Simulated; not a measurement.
**FeNi (P4/mmm): further runs on one cell**

Aim: for FeNi (P4/mmm) in the cell below, make these runs: field gradients and densities at the nuclei; the cell as listed in the source.

Program: an electronic-structure code. Level of theory: DFT PBE, scalar-relativistic, plane waves, PAW. These are calculated values, not measurements.

### Step 1. Starting point

The structure is tetragonal, space group P4/mmm (No. 123). The conventional cell has a = 2.512 Å, b = 2.512 Å, c = 3.584 Å, α = 90.00°, β = 90.00°, γ = 90.00°. Fe (site symmetry 4/mmm) has 4 Fe at 2.51 Å and 8 Ni at 2.52 Å as nearest neighbours. Ni (site symmetry 4/mmm) is surrounded by 4 Ni at 2.51 Å and 8 Fe at 2.52 Å.

Coordinates:

```cif
data_structure
_symmetry_space_group_name_H-M 'P4/mmm'
_symmetry_Int_Tables_number 123
_cell_length_a 2.5119
_cell_length_b 2.5119
_cell_length_c 3.5844
_cell_angle_alpha 90.000
_cell_angle_beta 90.000
_cell_angle_gamma 90.000
_cell_volume 22.62
loop_
_atom_site_label
_atom_site_type_symbol
_atom_site_symmetry_multiplicity
_atom_site_Wyckoff_symbol
_atom_site_fract_x
_atom_site_fract_y
_atom_site_fract_z
_atom_site_occupancy
Fe1 Fe 1 a 0.00000 0.00000 0.00000 1
Ni1 Ni 1 d 0.50000 0.50000 0.50000 1
```

This cell comes from an earlier session at PBE: 11.308 Å³/atom at 0.01 GPa, on a 18×18×12 mesh.

### Step 2. Field gradients and densities at the nuclei

The input, input.yaml:

```yaml
crystal:
  lattice:
    - [2.5118510348, 0.0, 0.0]
    - [0.0, 2.5118510348, 0.0]
    - [0.0, 0.0, 3.5844131854]
  atoms:
    - { symbol: Fe, position: [0.0, 0.0, 0.0], spin: 2.92 }
    - { symbol: Ni, position: [0.5, 0.5, 0.5], spin: 0.75 }
basis:
  ecutwfc: 420
  ecutrho_ratio: 4
kpoints:
  mp_grid: { grid: [18, 18, 12] }
hamiltonian:
  xc: pbe
scf:
  occupations: { method: gaussian, width: 0.05 }
  lower_state_search: "off"
output:
  forces: true
  stress: true
  eigenvalues: true
  populations: true
  efg:
    contact_densities: true
    quadrupole_moments_barn: { Ni: 0.162, Fe: 0.16 }
magnetization:
  spin_polarized: true
checkpoint:
  read: start.run
  write: ck
  compress: false
  write_wavefunctions: false
  write_every: 100000
```

start.run is the folder with the converged state of an earlier run on this cell.

Started as:

```console
dft run input.yaml --threads 1 --pin off --max-ram 2560MiB --backend cpu --events-out ev --progress --plain --runs-dir out
```

The program printed, shortened:

```text
Warning: checkpoint.read: spin seed differs: saved 082b2e81c04c…, current 4e9831a5a883…; the loaded state replaces the seed-built initial guess (but the starting_ns of a DFT+U solve that opens without the state's occupation matrices), so the run may converge into the producing seed's [...]
Warning: RAYON_NUM_THREADS=1 ignored (pool sized by the plan → 1); use --threads N
[...]
Pseudopotentials: kind: paw
Pseudopotential: Fe, paw, valence charge 16, recommended cutoff 420 eV (normal), Fe.paw
Pseudopotential: Ni, paw, valence charge 18, recommended cutoff 420 eV (normal), Ni.paw
Functional definition: PBE
[...]
Crystal: 2 atoms, lattice volume = 22.615 Å³
Basis set: ecut = 420 eV, 451 PW (Γ), exchange–correlation on 36×36×48 points (8 copies of the dense FFT grid, shifted against one another)
Bands: 23, of which v1, the nominal top of the filled ones, is band 17 counted from 1 (16 counted from 0)
Symmetry: 16 space group operations
Space group: P4/mmm (ITA 123), of the structure as read, at distance tolerance 2.8e-5 Å
Magnetic group: BNS 123.339 (UNI 999), of the structure as read, at distance tolerance 2.8e-5 Å
k-points: 385 of 3888
[...]
Stability of the state it starts from, as read at its close in the collinear treatment: not read negative (Ritz values of 1 − χ₀K, real part plus size of imaginary part, from 0.41 to 0.70, by its mixing steps under the symmetry group of the SCF that read it); its run was given moments
Starting moments: Σ|m| = 3.67 μB on 2 of 2 sites; this step starts from the density that it was given
[...]
SCF converged after 2 iterations
Magnetization: 3.2461 μB (18.6231 up, 15.3769 down)
Absolute magnetization: 3.5419 μB (∫|ρ↑−ρ↓|, with the PAW one-centre terms)
Spin contamination: 0.0828 ħ² per cell (⟨S²⟩ above its minimum at these occupations)
Per-site moments (μB) at R_I (Å): [(2.654592348690234, 1.0361385518550001), (0.6799275890823437, 1.0361385518550001)]
Free energy (F): -10320.341497 eV
[...]
E sigma→0 (E₀):  -10320.340619 eV
Entropy (-TS):   -0.001756 eV (-0.878 meV/atom)
Fermi energy:    18.141669 eV
[...]
--- Forces (eV/Å), atoms counted from 1 ---
  atom   1  Fe    -0.00000000     0.00000000     0.00000000
  atom   2  Ni     0.00000000     0.00000000     0.00000000
[...]
--- Stress (GPa, compression-positive) ---
        0.005002       0.000000       0.000000
        0.000000       0.005002       0.000000
        0.000000       0.000000       0.005965
  P = ⅓ Tr σ = 0.0053 GPa (0.053 kbar)
--- PAW observables at the nuclei: V_zz in 10²¹ V/m², potentials from the cell's mean, atoms counted from 1 ---
  atom   1  Fe V_zz =    +2.765758   η = 0.0000   by run symmetry: allowed   C_q = +10.7001 MHz
            electrostatic potential = -3212.420875 V   contact ρ = 100577.544221 e/Å³   contact ρ_s (e/Å³): all electrons -3.159429, valence +3.226648
  atom   2  Ni V_zz =    -0.529041   η = 0.0000   by run symmetry: allowed   C_q = -2.0723 MHz
            electrostatic potential = -3575.932108 V   contact ρ = 130409.505745 e/Å³   contact ρ_s (e/Å³): all electrons -3.516604, valence -1.339909
--- Band table (eV; the first three rows and the last of 770) ---
[... band rows left out ...]
[...]
--- Löwdin populations: 2 sites ---
  site symbol       q [e]    m [muB]
     0     Fe     15.7737     2.7013
     1     Ni     17.7728     0.6628
  spilling = 0.013338 (of n_electrons = 34.000000)
```

It took 23 s on 1 thread of Arm Neoverse V1, shared host; peak memory 0.57 GiB.

Read off: volume 11.308 Å³/atom, pressure 0.01 GPa, no gap, moments in the atoms' spheres Fe 2.65; Ni 0.68 μB.

| site | Vzz (10²¹ V/m²) | η | isotope | CQ (MHz) |
| --- | --- | --- | --- | --- |
| Fe1 | 2.766 | 0.00 | 57Fe | 10.70 |
| Ni2 | -0.529 | 0.00 | 61Ni | -2.07 |

### Step 3. The cell as listed in the source

The input, input.yaml:

```yaml
crystal:
  lattice:
    - [2.533, 0.0, 0.0]
    - [0.0, 2.533, 0.0]
    - [0.0, 0.0, 3.582]
  atoms:
    - { symbol: Fe, position: [0.0, 0.0, 0.0], spin: 2.92 }
    - { symbol: Ni, position: [0.5, 0.5, 0.5], spin: 0.75 }
basis:
  ecutwfc: 420
  ecutrho_ratio: 4
kpoints:
  mp_grid: { grid: [18, 18, 12] }
hamiltonian:
  xc: pbe
scf:
  occupations: { method: gaussian, width: 0.05 }
output:
  forces: true
  stress: true
  eigenvalues: true
  populations: true
  efg:
    contact_densities: true
    quadrupole_moments_barn: { Ni: 0.162, Fe: 0.16 }
magnetization:
  spin_polarized: true
```

Started as:

```console
dft run input.yaml --threads 1 --pin off --max-ram 2560MiB --backend cpu --events-out ev --progress --plain --runs-dir out
```

The program printed, shortened:

```text
Warning: RAYON_NUM_THREADS=1 ignored (pool sized by the plan → 1); use --threads N
[...]
[... 4 set-up lines as earlier in the session ...]
[...]
Crystal: 2 atoms, lattice volume = 22.982 Å³
Basis set: ecut = 420 eV, 451 PW (Γ), exchange–correlation on 36×36×48 points (8 copies of the dense FFT grid, shifted against one another)
Bands: 23, of which v1, the nominal top of the filled ones, is band 17 counted from 1 (16 counted from 0)
[... 2 set-up lines as earlier in the session ...]
Magnetic group: BNS 123.339 (UNI 999), of the structure as read, at distance tolerance 2.8e-5 Å
k-points: 385 of 3888
[...]
Starting moments: Σ|m| = 3.67 μB on 2 of 2 sites
[...]
--- Stress (GPa, compression-positive) ---
       -3.363745      -0.000000       0.000000
       -0.000000      -3.363745      -0.000000
        0.000000      -0.000000      -2.094313
  P = ⅓ Tr σ = -2.9406 GPa (-29.406 kbar)
--- PAW observables at the nuclei: V_zz in 10²¹ V/m², potentials from the cell's mean, atoms counted from 1 ---
  atom   1  Fe V_zz =    +2.777021   η = 0.0000   by run symmetry: allowed   C_q = +10.7437 MHz
            electrostatic potential = -3212.044350 V   contact ρ = 100577.087126 e/Å³   contact ρ_s (e/Å³): all electrons -3.174351, valence +3.257585
  atom   2  Ni V_zz =    -0.690500   η = 0.0000   by run symmetry: allowed   C_q = -2.7048 MHz
            electrostatic potential = -3575.588854 V   contact ρ = 130408.954815 e/Å³   contact ρ_s (e/Å³): all electrons -3.523088, valence -1.336677
--- Band table (eV; the first three rows and the last of 770) ---
[... band rows left out ...]
[...]
--- Löwdin populations: 2 sites ---
  site symbol       q [e]    m [muB]
     0     Fe     15.7681     2.7221
     1     Ni     17.7763     0.6655
  spilling = 0.013400 (of n_electrons = 34.000000)
```

It took 45 s on 1 thread of Arm Neoverse V1, shared host; peak memory 0.63 GiB.

In short: volume 11.491 Å³/atom, pressure -2.94 GPa, metallic, moments in the atoms' spheres Fe 2.68; Ni 0.68 μB.

| site | Vzz (10²¹ V/m²) | η | isotope | CQ (MHz) |
| --- | --- | --- | --- | --- |
| Fe1 | 2.777 | 0.00 | 57Fe | 10.74 |
| Ni2 | -0.691 | 0.00 | 61Ni | -2.70 |

### Step 4. Results

| quantity | value |
| --- | --- |
| largest field gradient | 2.77 × 10²¹ V/m² at Fe1 |
| largest field gradient (listed cell) | 2.78 × 10²¹ V/m² at Fe1 |
| pressure at the listed cell | -2.9 GPa |

What this shows: At the listed cell this level shows -2.9 GPa: it wants a smaller volume, 11.31 against 11.49 Å³/atom.
